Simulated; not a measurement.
Crystal: AgB2.

```
CELL_PARAMETERS angstrom
3.00000 0.00000 0.00000
-1.50000 2.59808 0.00000
0.00000 0.00000 3.24000
ATOMIC_POSITIONS crystal
Ag 0.00000 0.00000 0.00000
B 0.66667 0.33333 0.50000
B 0.33333 0.66667 0.50000
```

Base run:

* Program: an electronic-structure code
* Functional: PBE
* Potentials or basis: built-in PAW
* Cutoff: 420 eV
* Density cutoff: 1680 eV
* k mesh: 10 × 10 × 8
* Occupations: fermi-dirac, width 0.05 eV
* Spin: no spin polarisation

Its results: band gap on the k mesh none (metal or under the smearing width); pressure 54.1 GPa.

The run is repeated on the same cell with these changes: functional from PBE to PBEsol. What comes out?

Band gap on the k mesh none (metal or under the smearing width); pressure 46.9 GPa.

PBEsol binds more tightly than PBE, so the same cell stands under less pressure.

Caveats: the pressure on the cell as given is tens of GPa; the PAW data sets come from PBE, with cores solved anew for the run's functional, which leaves a small shift of forces and pressure (some runs).

Not every run made on this cell is shown here.

Wall times with 3 atoms in the input: PBE single point, 1.8 s on 2 threads of Intel Xeon at 2.6 GHz (Ice Lake); PBEsol band structure, 2.6 s on 2 threads of Arm Neoverse V1. Each time covers all that its run computed. The hosts were shared with other jobs. The program was a development build.
